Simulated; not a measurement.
# CH₅FMoN₂O: inputs that go wrong

Aim: try 4 inputs for CH₅FMoN₂O as typed, read how each ends, and find what has to change.

Program: an electronic-structure code, Gaussian basis. Level of theory: the settings change from run to run. These are calculated values, not measurements.

### Step 1. The relaxed structure

The geometry comes from an earlier relaxation with PBE0-D4 in a triple-zeta def2 set; it is a stationary point, not always the lowest conformer. Mo takes a core potential in def2 sets; no spin-orbit term is included.

SMILES `C[N]=[Mo]([NH2])(=[O])[F]`, 11 atoms, charge 0, spin multiplicity 1.

Atoms are counted from 1 here; the program's logs count them from 0.

Bond lengths: C1–N2 1.419 Å, C1–H7 1.095 Å, C1–H8 1.096 Å, C1–H9 1.095 Å, N2–Mo3 1.722 Å, Mo3–N4 1.928 Å, Mo3–O5 1.681 Å, Mo3–F6 1.870 Å, N4–H10 1.010 Å, N4–H11 1.008 Å. Angles: N2–C1–H7 109.6°, N2–C1–H8 111.7°, N2–C1–H9 110.1°, H7–C1–H8 108.6°, H7–C1–H9 107.7°, H8–C1–H9 109.0°, C1–N2–Mo3 151.9°, N2–Mo3–N4 104.8°, N2–Mo3–O5 109.5°, N2–Mo3–F6 109.0°, N4–Mo3–O5 110.2°, N4–Mo3–F6 111.8°, O5–Mo3–F6 111.2°, Mo3–N4–H10 121.7°, Mo3–N4–H11 125.1°, H10–N4–H11 111.4°.

As a file:

```
C    -1.4763   -1.0183    0.9697
N    -0.3035   -0.2885    0.6433
Mo    0.5086    1.0101   -0.1440
N     1.7970    0.1589   -1.2990
O    -0.5939    1.8925   -1.0566
F     1.3331    2.0845    1.1450
H    -1.3527   -2.0651    0.6726
H    -2.3600   -0.6133    0.4645
H    -1.6433   -0.9974    2.0514
H     2.1206    0.5993   -2.1485
H     2.0358   -0.8197   -1.2780
```

### Step 2. Attempt 1

File in.yaml:

```yaml
crystal:
  periodic: [false, false, false]
  atoms:
    - {symbol: C, position_ang: [-1.476275, -1.018292, 0.969747]}
    - {symbol: N, position_ang: [-0.303477, -0.288453, 0.643316]}
    - {symbol: Mo, position_ang: [0.508648, 1.010135, -0.144016]}
    - {symbol: N, position_ang: [1.796982, 0.158866, -1.298959]}
    - {symbol: O, position_ang: [-0.593943, 1.892526, -1.056596]}
    - {symbol: F, position_ang: [1.333057, 2.084494, 1.144962]}
    - {symbol: H, position_ang: [-1.352667, -2.065138, 0.672602]}
    - {symbol: H, position_ang: [-2.360024, -0.613304, 0.464510]}
    - {symbol: H, position_ang: [-1.643347, -0.997419, 2.051405]}
    - {symbol: H, position_ang: [2.120604, 0.599305, -2.148460]}
    - {symbol: H, position_ang: [2.035841, -0.819719, -1.278011]}
basis:
  gaussian: {orbitals: ANO-RCC-VTZP, fitting: {mean_field: cc-pVTZ-jkfit}, final_grid: {core_spheres: 5, valence_spheres: 4, degree: 11}}
hamiltonian: {xc: {name: BHLYP}}
```

Launch:

```bash
$ dft run in.yaml --threads 4 --pin off --events-out ev --progress --plain --max-ram 11315MiB
```

Output:

```text
Functional definition: BHLYP
  name "BHLYP"
  cite "Becke, J. Chem. Phys. 98, 1372 (1993) doi:10.1063/1.464304"
  cite "Becke, Phys. Rev. A 38, 3098 (1988) doi:10.1103/PhysRevA.38.3098"
  cite "Lee, Yang & Parr, Phys. Rev. B 37, 785 (1988) doi:10.1103/PhysRevB.37.785"
  parameter a = 0.5
  exchange = (1 - a)*b88_x + a*exact_x
  correlation = lyp_c
Error: <dir> the basis set cc-pVTZ-JKFIT has no functions for Mo
```

It took 0.1 s on 4 threads of Arm Neoverse V2, shared host.

Diagnosis: The program refused the input. The fitting set named has no entry for an element of this molecule. Cure: leave the fitting key out, or name a set that covers all elements and suits the basis.

### Step 3. Attempt 2

File in.yaml:

```yaml
crystal:
  periodic: [false, false, false]
  atoms:
    - {symbol: C, position_ang: [-1.476275, -1.018292, 0.969747]}
    - {symbol: N, position_ang: [-0.303477, -0.288453, 0.643316]}
    - {symbol: Mo, position_ang: [0.508648, 1.010135, -0.144016]}
    - {symbol: N, position_ang: [1.796982, 0.158866, -1.298959]}
    - {symbol: O, position_ang: [-0.593943, 1.892526, -1.056596]}
    - {symbol: F, position_ang: [1.333057, 2.084494, 1.144962]}
    - {symbol: H, position_ang: [-1.352667, -2.065138, 0.672602]}
    - {symbol: H, position_ang: [-2.360024, -0.613304, 0.464510]}
    - {symbol: H, position_ang: [-1.643347, -0.997419, 2.051405]}
    - {symbol: H, position_ang: [2.120604, 0.599305, -2.148460]}
    - {symbol: H, position_ang: [2.035841, -0.819719, -1.278011]}
basis:
  gaussian: {orbitals: cc-pVTZ-DK, final_grid: {core_spheres: 1, valence_spheres: 1, degree: 1}}
hamiltonian: {xc: {name: r2SCAN}}
```

The command is unchanged.

Output (excerpt; [...] marks lines left out):

```text
Functional definition: r2SCAN
  name "r2SCAN"
  cite "Furness, Kaplan, Ning, Perdew & Sun, J. Phys. Chem. Lett. 11, 8208 (2020) doi:10.1021/acs.jpclett.0c02405"
  cite "Furness, Kaplan, Ning, Perdew & Sun, J. Phys. Chem. Lett. 11, 9248 (2020) doi:10.1021/acs.jpclett.0c03077"
  parent r2scan
[...]
1734 factors; their error is unknown
[...]
a density is far from that of the atoms, so the factors are made again for it
2939 factors; integrals over basis functions are off by at most 1.5e-4 eV
[...]
mean field -119926.62051432 eV, -4407.2220147182 hartree, gradient 2.7e-5 eV, S^2 0.000000; 0 other end points of the search recorded, 0 dependent functions left out
reference -119926.62053746 eV, -4407.2220155688 hartree; 42, 42 occupied and 255, 255 virtual orbitals, 2939 factors
Total energy: -119926.62053746 eV, -4407.2220155688 hartree
Relativity: scalar
```

Wall time 37 s (4 threads of Arm Neoverse V2, shared host); peak memory 1.3 GiB.

**Diagnosis.** The run converged, but a converged run isn't a right one. The integration grid is far too coarse. Its energy carries the error of the grid. To mend it, drop final_grid and take the default grid.

### Step 4. Attempt 3

File in.yaml:

```yaml
crystal:
  periodic: [false, false, false]
  atoms:
    - {symbol: C, position_ang: [-1.476275, -1.018292, 0.969747]}
    - {symbol: N, position_ang: [-0.303477, -0.288453, 0.643316]}
    - {symbol: Mo, position_ang: [0.508648, 1.010135, -0.144016]}
    - {symbol: N, position_ang: [1.796982, 0.158866, -1.298959]}
    - {symbol: O, position_ang: [-0.593943, 1.892526, -1.056596]}
    - {symbol: F, position_ang: [1.333057, 2.084494, 1.144962]}
    - {symbol: H, position_ang: [-1.352667, -2.065138, 0.672602]}
    - {symbol: H, position_ang: [-2.360024, -0.613304, 0.464510]}
    - {symbol: H, position_ang: [-1.643347, -0.997419, 2.051405]}
    - {symbol: H, position_ang: [2.120604, 0.599305, -2.148460]}
    - {symbol: H, position_ang: [2.035841, -0.819719, -1.278011]}
basis:
  gaussian: {orbitals: def2-TZVP}
hamiltonian: {xc: {name: PBE0}, dispersion: rvv10}
output: {forces: true}
```

The command is unchanged.

Output:

```text
Error: inconsistent input (hamiltonian.dispersion, hamiltonian.xc): `dispersion: rvv10` has no transferable b for PBE exchange — Sabatini et al. (2013) fitted b=6.3 to rPW86, and the PBE refits of Peng & Perdew (2017) are task-dependent (b=6.6 S22 / b=10.0 layered). Use `xc: {exchange: rpw86, correlation: pbe}` for the original rVV10 or `xc: r2scan` for the r²SCAN+rVV10 pairing
```

Wall time 0.05 s (4 threads of Arm Neoverse V2, shared host).

**Diagnosis.** The program refused the input. The dispersion term doesn't go with the functional. Cure: leave the dispersion key out, or pick one that has parameters for this functional.

### Step 5. Attempt 4

File in.yaml:

```yaml
crystal:
  periodic: [false, false, false]
  atoms:
    - {symbol: C, position_ang: [-1.476275, -1.018292, 0.969747]}
    - {symbol: N, position_ang: [-0.303477, -0.288453, 0.643316]}
    - {symbol: Mo, position_ang: [0.508648, 1.010135, -0.144016]}
    - {symbol: N, position_ang: [1.796982, 0.158866, -1.298959]}
    - {symbol: O, position_ang: [-0.593943, 1.892526, -1.056596]}
    - {symbol: F, position_ang: [1.333057, 2.084494, 1.144962]}
    - {symbol: H, position_ang: [-1.352667, -2.065138, 0.672602]}
    - {symbol: H, position_ang: [-2.360024, -0.613304, 0.464510]}
    - {symbol: H, position_ang: [-1.643347, -0.997419, 2.051405]}
    - {symbol: H, position_ang: [2.120604, 0.599305, -2.148460]}
    - {symbol: H, position_ang: [2.035841, -0.819719, -1.278011]}
basis:
  gaussian: {orbitals: STO-3G}
magnetization: {spin_polarized: true, initial_magnetization: 6}
hamiltonian: {xc: {name: SVWN5}}
output: {forces: true}
```

Same command.

Output (excerpt; [...] marks lines left out):

```text
Functional definition: SVWN5
  name "SVWN5"
  cite "Dirac, Proc. Camb. Phil. Soc. 26, 376 (1930) doi:10.1017/S0305004100016108"
  cite "Slater, Phys. Rev. 81, 385 (1951) doi:10.1103/PhysRev.81.385"
  cite "Vosko, Wilk & Nusair, Can. J. Phys. 58, 1200 (1980) doi:10.1139/p80-159"
[...]
760 factors; integrals over basis functions are off by at most 2.9e-4 eV
[...]
mean field -115693.77475020 eV, -4251.6678020126 hartree, gradient 2.2e-6 eV, S^2 12.004738; 10 other end points of the search recorded, 0 dependent functions left out
[...]
reference -115693.77477584 eV, -4251.6678029551 hartree; 45, 39 occupied and 12, 18 virtual orbitals, 760 factors
Total energy: -115693.77477584 eV, -4251.6678029551 hartree
Atom 0 at    -1.476275    -1.018292     0.969747 Å, force    -2.031941    -1.743944     1.090616 eV/Å
Atom 1 at    -0.303477    -0.288453     0.643316 Å, force    -3.645806    -6.364369     3.305269 eV/Å
Atom 2 at     0.508648     1.010135    -0.144016 Å, force     9.599336     5.548507     2.258417 eV/Å
Atom 3 at     1.796982     0.158866    -1.298959 Å, force    -0.072655     0.781092     0.133961 eV/Å
Atom 4 at    -0.593943     1.892526    -1.056596 Å, force    -6.041769     4.027695    -4.659443 eV/Å
Atom 5 at     1.333057     2.084494     1.144962 Å, force     0.660468     0.536720    -0.019497 eV/Å
Atom 6 at    -1.352667    -2.065138     0.672602 Å, force    -0.156011    -0.872327    -0.144376 eV/Å
Atom 7 at    -2.360024    -0.613304     0.464510 Å, force    -0.551707     0.204457    -0.250733 eV/Å
Atom 8 at    -1.643347    -0.997419     2.051405 Å, force    -0.361810    -0.125199     0.800524 eV/Å
Atom 9 at     2.120604     0.599305    -2.148460 Å, force     1.634153     0.640409    -2.180664 eV/Å
Atom 10 at     2.035841    -0.819719    -1.278011 Å, force     0.967742    -2.633042    -0.334074 eV/Å
Dipole moment:     0.113170    -0.464618    -0.100995 e Å
```

It took 4.6 s on 4 threads of Arm Neoverse V2, shared host.

What is wrong: It ended without an error, which proves nothing about the input. The spin is set far too high for this molecule. It asks for 6 unpaired electrons; the ground state has 0. Its energy belongs to an excited spin state, not the ground state. To mend it, set initial_magnetization back to that of the ground state.

### Step 6. Summary

| attempt | level | ended | cause | time |
| --- | --- | --- | --- | --- |
| 1 | BHLYP/ANO-RCC-VTZP | refused | the fitting set named has no entry for an element of this molecule | 0.1 s |
| 2 | r2SCAN/cc-pVTZ-DK | converged | the integration grid is far too coarse | 37 s |
| 3 | PBE0/def2-TZVP | refused | the dispersion term doesn't go with the functional | 0.05 s |
| 4 | SVWN5/STO-3G | converged | the spin is set far too high for this molecule | 4.6 s |

2 refused, 2 converged. A refusal costs next to no computing time. The dangerous case is the input that converges on a wrong geometry, charge, spin, basis or grid: often only a look at the input shows it.
